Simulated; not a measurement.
# LiPS3: densities and their differences, part 2 of 2

Aim: see in LiPS3 how the density differs from that of free atoms, which states sit where, how charge passes between sublattices, where a hole goes and how expansion changes the bonding charge. The geometry is as listed and is not relaxed.

DFT PBE, scalar-relativistic, plane waves, PAW. The steps go on from the part before.

### 7 Removing 0.5 electron a cell

A uniform background keeps the cell neutral, and the atoms stay fixed.

input.yaml reads:

```yaml
crystal:
  lattice:
    - [5.5578, -3.5035, 0.0]
    - [5.5578, 3.5035, 0.0]
    - [-3.7957895619, 0.0, 5.3074392707]
  atoms:
    - { symbol: Li, position: [0.7593, 0.2407, 0.0] }
    - { symbol: Li, position: [0.2407, 0.7593, 0.0] }
    - { symbol: P, position: [0.1539, 0.1539, 0.5806] }
    - { symbol: P, position: [0.8461, 0.8461, 0.4194] }
    - { symbol: S, position: [0.2212, 0.7788, 0.5] }
    - { symbol: S, position: [0.7788, 0.2212, 0.5] }
    - { symbol: S, position: [0.1978, 0.1978, 0.3261] }
    - { symbol: S, position: [0.8022, 0.8022, 0.6739] }
    - { symbol: S, position: [0.3192, 0.3192, 0.9385] }
    - { symbol: S, position: [0.6808, 0.6808, 0.0615] }
total_charge: 0.5
basis:
  ecutwfc: 420
  fft_grid_basis: typed
kpoints:
  mp_grid: { grid: [6, 6, 6] }
hamiltonian:
  xc: pbe
  pseudopotentials: { kind: paw }
scf:
  occupations: { method: gaussian, width: 0.05 }
output:
  forces: true
  stress: true
  eigenvalues: true
  bader: true
  write_density: true
  volumetric_format: npy
```

Run with:

```bash
$ dft run input.yaml --threads 2 --pin off --max-ram 4096MiB --backend cpu --events-out ev --progress --plain --runs-dir out
```

The program printed, cut to the lines that bear on the results:

```text
Warning: RAYON_NUM_THREADS=2 ignored (pool sized by the plan → 2); use --threads N
[...]
Pseudopotentials: kind: paw
Pseudopotential: Li, paw, valence charge 3, recommended cutoff 420 eV (normal), Li.paw
Pseudopotential: P, paw, valence charge 5, recommended cutoff 420 eV (normal), P.paw
Pseudopotential: S, paw, valence charge 6, recommended cutoff 420 eV (normal), S.paw
Functional definition: PBE
[...]
Crystal: 10 atoms, lattice volume = 206.690 Å³
Basis set: ecut = 420 eV, 3981 PW (Γ), exchange–correlation on 90×90×90 points (8 copies of the dense FFT grid, shifted against one another)
Bands: 36, of which v1, the nominal top of the filled ones, is band 26 counted from 1 (25 counted from 0)
Symmetry: 4 space group operations
Space group: C2/m (ITA 12), of the structure as read, at distance tolerance 5.9e-5 Å
k-points: 68 of 216
[...]
  atom   4  P      0.39362900     0.00000000     0.43121753
  atom   5  S      0.00000000    -0.46613120     0.00000000
  atom   6  S     -0.00000000     0.46613120     0.00000000
  atom   7  S      0.44745638    -0.00000000    -0.41865272
  atom   8  S     -0.44745638     0.00000000     0.41865272
[...]
--- Stress (GPa, compression-positive) ---
        2.834436      -0.000000      -0.263685
       -0.000000       2.555541      -0.000000
       -0.263687      -0.000000       3.939418
  P = ⅓ Tr σ = 3.1098 GPa (31.098 kbar)
--- Band table (eV; the first three rows and the last of 68) ---
[...]
--- Bader charges: 10 sites ---
  site symbol  charge [e]  shift [e]
     0     Li      0.8951     0.0004
     1     Li      0.8951     0.0004
     2      P      1.5886     0.0098
     3      P      1.5886     0.0098
     4      S     -0.4960     0.0059
     5      S     -0.4960     0.0059
     6      S     -0.8377     0.0023
     7      S     -0.8377     0.0023
     8      S     -0.9001     0.0011
     9      S     -0.9001     0.0011
  estimated error of the sums over rays = 4.6e-4 e
```

Wall time 1.9 min (2 threads of Arm Neoverse N1, shared host); peak memory 0.68 GiB.

Change of density for each electron removed.

Density after less before, for each carrier, in a lattice plane of the grid's cell (edges 6.57 and 6.53 Å, at 0.221 of the third edge), which holds Li and S.

Ten even steps from ' ' (-39.69 × 10⁻³ per Å³) to '@' (6.68 × 10⁻³ per Å³):
```
%%%%%%##**++==----======++****##%%%%%%%%%%%%%%%%
%%%%####**++====++==--==++**####%%%%%%%%%%%%%%%%
%%%%####**++**%%##++==++**####%%%%%%%%%%%%%%%%%%
%%%%####**##@@@@##**++**####%%%%%%%%%%%%######%%
##%%######%%@@%%##**######%%%%%%%%%%######**####
######################%%%%%%%%%%%%##**++++++++**
##################%%%%%%%%%%%%%%##**==::..::++**
####################%%%%%%%%%%##**++::    --**##
########################%%%%####**++====++%%%%%%
##############******######%%####%%@@@@@@@@%%%%##
########%%##**====++**####%%##%%%%##==--++**####
%%####%%%%##++====++##########**==..  ..==**##%%
####**##%%%%**++++**####%%####++--::::==**##%%%%
##**++**%%@@%%########%%%%####**++++++**##%%%%##
**++==**%%%%%%####%%%%%%%%##############%%%%####
**++++**##%%%%%%%%%%%%%%%%%%%%######%%%%%%%%##**
******####%%%%############%%%%%%%%%%%%%%%%####**
########%%%%######****##########%%%%%%%%%%######
####%%%%######**++++++******######%%%%%%%%%%####
%%%%%%%%##**++==--==++++++****####%%####%%%%%%%%
```
Columns run along the first of these edges and rows up along the second, over one cell in 24 and 20 even steps from the bottom left corner. Atoms in the plane (fractional): Li at (0.76, 0.00), S at (0.78, 0.50).

*Where does the doped charge go?*

In space (atomic cells sized by Bader volumes, not orbital character) the change of density that the hole brings, screening included, divides as S about 95 %, P little and Li little; this need not match the band edge's orbital character.
Outside the cores it is densest at the edge of the S core regions.
There is almost no counter-flow of charge.

### 8 The cell at 112 % of its volume

Fractional coordinates and the k mesh are kept.

input.yaml reads:

```yaml
crystal:
  lattice:
    - [5.7717687439, -3.6383806172, 0.0]
    - [5.7717687439, 3.6383806172, 0.0]
    - [-3.9419229824, 0.0, 5.5117694218]
  atoms:
    - { symbol: Li, position: [0.7593, 0.2407, 0.0] }
    - { symbol: Li, position: [0.2407, 0.7593, 0.0] }
    - { symbol: P, position: [0.1539, 0.1539, 0.5806] }
    - { symbol: P, position: [0.8461, 0.8461, 0.4194] }
    - { symbol: S, position: [0.2212, 0.7788, 0.5] }
    - { symbol: S, position: [0.7788, 0.2212, 0.5] }
    - { symbol: S, position: [0.1978, 0.1978, 0.3261] }
    - { symbol: S, position: [0.8022, 0.8022, 0.6739] }
    - { symbol: S, position: [0.3192, 0.3192, 0.9385] }
    - { symbol: S, position: [0.6808, 0.6808, 0.0615] }
basis:
  ecutwfc: 420
  fft_grid_basis: typed
kpoints:
  mp_grid: { grid: [6, 6, 6] }
hamiltonian:
  xc: pbe
  pseudopotentials: { kind: paw }
scf:
  occupations: { method: gaussian, width: 0.05 }
output:
  forces: true
  stress: true
  eigenvalues: true
  bader: true
  write_density: true
  volumetric_format: npy
  elf: true
```

Run with:

```bash
$ dft run input.yaml --threads 2 --pin off --max-ram 4096MiB --backend cpu --events-out ev --progress --plain --runs-dir out
```

The program printed:

```text
Warning: RAYON_NUM_THREADS=2 ignored (pool sized by the plan → 2); use --threads N
Engine: dft, aarch64-unknown-linux-gnu
[... 5 set-up lines as earlier in the session ...]
  parameter kappa = 0.804
  parameter beta = 0.06672455060314922
  exchange = pbe_x(kappa = kappa, mu = beta*pi^2/3)
  correlation = pbe_c(beta = beta)
Crystal: 10 atoms, lattice volume = 231.493 Å³
Basis set: ecut = 420 eV, 4549 PW (Γ), exchange–correlation on 96×96×96 points (8 copies of the dense FFT grid, shifted against one another)
Bands: 36, of which v1, the nominal top of the filled ones, is band 26 counted from 1 (25 counted from 0)
[... 1 set-up line as earlier in the session ...]
Space group: C2/m (ITA 12), of the structure as read, at distance tolerance 6.1e-5 Å
k-points: 68 of 216
Non-local potential: Li, projectors of the file, l = 0: 3, l = 1: 2, l = 2: 1
Non-local potential: P, projectors of the file, l = 0: 2, l = 1: 2, l = 2: 2
Non-local potential: S, projectors of the file, l = 0: 2, l = 1: 2, l = 2: 2
PAW form: soft (Blöchl's): semilocal exchange-correlation on the pseudo side does not see the compensation charge
PAW one-centre angular grid: Li, 110 points (default); XC on 64 Gauss nodes
PAW one-centre angular grid: P, 110 points (default); XC on 64 Gauss nodes
PAW one-centre angular grid: S, 110 points (default); XC on 64 Gauss nodes
Initial density: superposition of atomic densities (neutral atoms: chi_scale 0, normalization atom), corrected by the library's trained network
Initial wavefunctions: pseudopotential atomic-orbital guess
Functional: x = pbe(κ = 0.804, μ = 0.2195149727645171), c = pbe(β = 0.06672455060314922)
SCF iter   1: F=—  HF=-7338.633880 eV  |F-HF|=—  |Δ(HF+E_count)|=         —  Δρ=1.41e-3  dr2=4.14e-3  ethr=1.77e-3  ⟨swp⟩=8.6  Hψ=13467  notcnv=0  defer=45
preconditioner: auto → Resta (q_TF=auto, 2.127 Å⁻¹)  ε∞=4.0  [insulator: Δε(μ)=1.583 eV  Ē_g=9.748 eV  σ=0.050 eV  W_gap=1.00  n_scr=34 (ndim 8)  ℏωp=16.9 eV  f_vac=0.006  D(μ)=0.00/eV (n_scr^D=0)  ε∞_Penn≈4.0]
SCF iter   2: F=—  HF=-7338.632341 eV  |F-HF|=—  |Δ(HF+E_count)|=   1.54e-3  Δρ=8.09e-4  dr2=1.56e-3  ethr=7.97e-6  ⟨swp⟩=3.3  Hψ=5411  notcnv=0  defer=117
SCF iter   3: F=—  HF=-7338.632782 eV  |F-HF|=—  |Δ(HF+E_count)|=   4.41e-4  Δρ=3.88e-4  dr2=2.93e-4  ethr=2.99e-6  ⟨swp⟩=2.3  Hψ=3947  notcnv=0  defer=117
SCF iter   4: F=—  HF=-7338.633025 eV  |F-HF|=—  |Δ(HF+E_count)|=   2.43e-4  Δρ=1.54e-4  dr2=6.96e-5  ethr=5.63e-7  ⟨swp⟩=2.7  Hψ=4018  notcnv=0  defer=117
SCF iter   5: F=—  HF=-7338.633043 eV  |F-HF|=—  |Δ(HF+E_count)|=   1.76e-5  Δρ=5.02e-5  dr2=1.24e-5  ethr=1.34e-7  ⟨swp⟩=2.1  Hψ=3391  notcnv=0  defer=117
SCF iter   6: F=—  HF=-7338.633044 eV  |F-HF|=—  |Δ(HF+E_count)|=   1.15e-6  Δρ=1.26e-5  dr2=9.29e-7  ethr=2.38e-8  ⟨swp⟩=2.3  Hψ=3435  notcnv=0  defer=117
SCF iter   7: F=-7338.633044 eV  HF=-7338.633044 eV  |F-HF|=2.22e-9  |Δ(HF+E_count)|=   8.53e-8  Δρ=2.72e-6  dr2=2.63e-8  ethr=1.92e-10  ⟨swp⟩=11.2  Hψ=14189  notcnv=0
SCF 1 converged in 7 iterations: F = -7338.633044 eV  dr2 = 2.63e-8
SCF converged after 7 iterations
Free energy (F): -7338.633044 eV
Harris-Foulkes:  -7338.633044 eV  (|F-HF|=2.22e-9)
Internal energy: -7338.633044 eV  (E = F + TS)
E sigma→0 (E₀):  -7338.633044 eV
Fermi energy:    3.540423 eV
--- Per-component energies (eV) ---
  E_band       = -303.002603
  E_kinetic    = 818.373641
  E_local      = -1481.145697  (includes V_loc(G=0)·N_el)
  E_nonlocal   = 169.256149
  E_hartree    = 464.727395
  E_xc         = -723.886077
  E_vxc        = -669.209062  (∫ρ·V_xc dr)
  E_paw        = -4781.603998  (= ΣΔE_a)
  E_vpaw       = -69.732376  (= ΣTr[D̂ρ^β])
  E_aug_tail   = 0.000049  (compensation charges beyond the density's cutoff)
  E_ewald      = -1804.354505
  E_smearing   = -0.000000  (= −TS)
  E_closure    = 0.000000  (closes the sum)
  Σ components = -7338.633044   (vs F -7338.633044, Δ=0.00e0)
--- Forces (eV/Å), atoms counted from 1 ---
  atom   1  Li    -0.00000000     0.02754226     0.00000000
  atom   2  Li     0.00000000    -0.02754226    -0.00000000
  atom   3  P     -0.04762167    -0.00000000    -0.10634029
  atom   4  P      0.04762167     0.00000000     0.10634029
  atom   5  S      0.00000000     0.90320956    -0.00000000
  atom   6  S     -0.00000000    -0.90320956     0.00000000
  atom   7  S     -0.71537800    -0.00000000     0.43270916
  atom   8  S      0.71537800     0.00000000    -0.43270916
  atom   9  S     -0.03093244    -0.00000000    -0.78086665
  atom  10  S      0.03093244     0.00000000     0.78086665
  max |Σ_I F_I| component: 1.14e-16 eV/Å
--- Stress (GPa, compression-positive) ---
       -4.159431       0.000000      -0.230059
        0.000000      -2.704081      -0.000000
       -0.230060      -0.000000      -4.350168
  P = ⅓ Tr σ = -3.7379 GPa (-37.379 kbar)
--- Band table (eV; the first three rows and the last of 68) ---
  k-point 0: bands = ["-42.5627", "-42.5618", "-12.6545", "-11.0120", "-9.7181", "-9.5329", "-9.0789", "-9.0734", "-5.8977", "-5.0908", "-2.9037", "-2.1387", "-1.9722", "-1.3152", "-1.3130", "-0.1880", "0.4829", "1.1338", "1.2727", "1.3998", "1.4282", "1.5828", "2.0740", "2.2762", "2.3716", "2.7405", "4.6308", "5.1894", "5.3137", "6.5550", "6.6777", "7.0309", "7.1506", "7.5934", "8.2309", "8.9981"]
  k-point 1: bands = ["-42.5627", "-42.5618", "-12.6425", "-11.0177", "-9.7198", "-9.5361", "-9.1339", "-9.0707", "-5.8968", "-4.9514", "-2.8921", "-2.2229", "-1.8705", "-1.3889", "-1.2060", "-0.1598", "0.5056", "0.9954", "1.2404", "1.3241", "1.4122", "1.4726", "2.1450", "2.2534", "2.3897", "2.5635", "4.5175", "5.2607", "5.3812", "6.5426", "6.6735", "7.0533", "7.2835", "7.9402", "8.2333", "9.1220"]
  k-point 2: bands = ["-42.5627", "-42.5618", "-12.6178", "-11.0297", "-9.7231", "-9.5371", "-9.2365", "-9.0753", "-5.8749", "-4.6811", "-2.8696", "-2.3104", "-1.8073", "-1.2894", "-1.1835", "-0.0875", "0.4998", "0.6111", "1.1258", "1.1521", "1.5703", "1.5704", "2.0350", "2.1945", "2.2752", "2.3832", "4.3762", "5.2814", "5.4377", "6.5268", "6.7543", "7.1875", "7.6639", "8.1293", "8.3979", "9.1096"]
  k-point 67: bands = ["-42.5627", "-42.5618", "-12.5490", "-11.1833", "-9.7325", "-9.4657", "-9.1818", "-9.1782", "-5.7377", "-4.5883", "-2.5247", "-2.1411", "-2.1059", "-1.2405", "-1.1488", "-0.5010", "0.1477", "0.6724", "0.8873", "0.9378", "1.1591", "2.0052", "2.1362", "2.1599", "2.1692", "2.3240", "4.9428", "5.2788", "6.0253", "6.6157", "6.8819", "7.2902", "7.5505", "8.1305", "8.3315", "9.3377"]
--- Bader charges: 10 sites ---
  site symbol  charge [e]  shift [e]
     0     Li      0.9006     0.0004
     1     Li      0.9006     0.0004
     2      P      1.0684     0.0148
     3      P      1.0684     0.0148
     4      S     -0.4526     0.0049
     5      S     -0.4526     0.0049
     6      S     -0.7539     0.0047
     7      S     -0.7539     0.0047
     8      S     -0.7625     0.0049
     9      S     -0.7625     0.0049
  estimated error of the sums over rays = 3.9e-4 e
```

It took 1.9 min on 2 threads of Arm Neoverse N1, shared host; peak memory 0.73 GiB.

Deformation density at this volume.

Deformation density in a lattice plane of the grid's cell (edges 6.82 and 6.78 Å, at 0.221 of the third edge), which holds Li and S.

Ten even steps from '0' (-118.56 × 10⁻³ e/Å³) to '9' (225.40 × 10⁻³ e/Å³):
```
333334455455544333233223
333334432345443333332233
333334422344433333323333
333346764443333322333333
322359975433333333333333
321257643333333333344443
431133222233333333455444
630001122333333334565456
620134433333333223542368
312587533333332211221366
235774234433322113543453
345410355433322236754433
343102554333333356543333
444432223333333344433333
456410122333333333333334
555311223333333333333334
443222233333333333233334
333223333333333333333333
333333334444333333333333
333333445544444333223333
```
Columns run along the first of these edges and rows up along the second, over one cell in 24 and 20 even steps from the bottom left corner. Atoms in the plane (fractional): Li at (0.76, 0.00), S at (0.78, 0.50).

*Where does charge go when the atoms form this crystal?*

P–S (2.03 Å): Δρ is +0.23 e/Å³ at the midpoint, where it peaks: charge gathers in the bond, as in covalent bonding.
Li–S (2.66 Å): Δρ is +0.05 e/Å³ at the midpoint.
P–S (2.22 Å): Δρ is +0.19 e/Å³ at the midpoint, where it peaks: a build-up of bond charge, the mark of a shared pair.
Outside the cores the largest gain is 0.23 e/Å³, 1.0 Å from a P nucleus, and the largest loss 0.16 e/Å³, at the edge of the P core regions.
The rearranged charge, half the integral of |Δρ|, is about 0.22 e an atom.
Bader charges: Li +0.90, P +1.07 and S −0.76 to −0.45 e.

*Metal or insulator at this level?*

It is gapped, with a Kohn–Sham gap of 1.6 eV on the k-point mesh.

### 9 Outcome

What follows sums up all 2 parts.

| quantity | value |
| --- | --- |
| gap on the mesh | 1.85 eV |
| pressure | 2.8 GPa |
| Bader charges | Li +0.89, P +1.55, S -0.98 to -0.56 e |
| the top of the valence band | S 3p (over 95 %) |
| the bottom of the conduction band | S 3p (55 %), P 3p (20 %) and P 3s (20 %) |
| at 112 % volume | -3.7 GPa, gap 1.60 eV, Bader Li +0.90, P +1.07, S -0.76 to -0.45 e |

What this shows: P–S (1.96 Å): Δρ is +0.28 e/Å³ at the midpoint, where it peaks: a build-up of bond charge, the mark of a shared pair. Li–S (2.56 Å): Δρ is +0.05 e/Å³ at the midpoint. In space (atomic cells sized by Bader volumes, not orbital character) the change of density that the hole brings, screening included, divides as S about 95 %, P little and Li little; this need not match the band edge's orbital character. P–S goes from 1.96 to 2.03 Å with the volume, and the deformation density at its midpoint from +0.28 to +0.23 e/Å³. Some metallic runs here have no spin polarisation while others do, so their energies compare only roughly.

The gaps are Kohn-Sham values of a semilocal functional, not quasiparticle or optical gaps. Such gaps usually fall short of the measured ones.
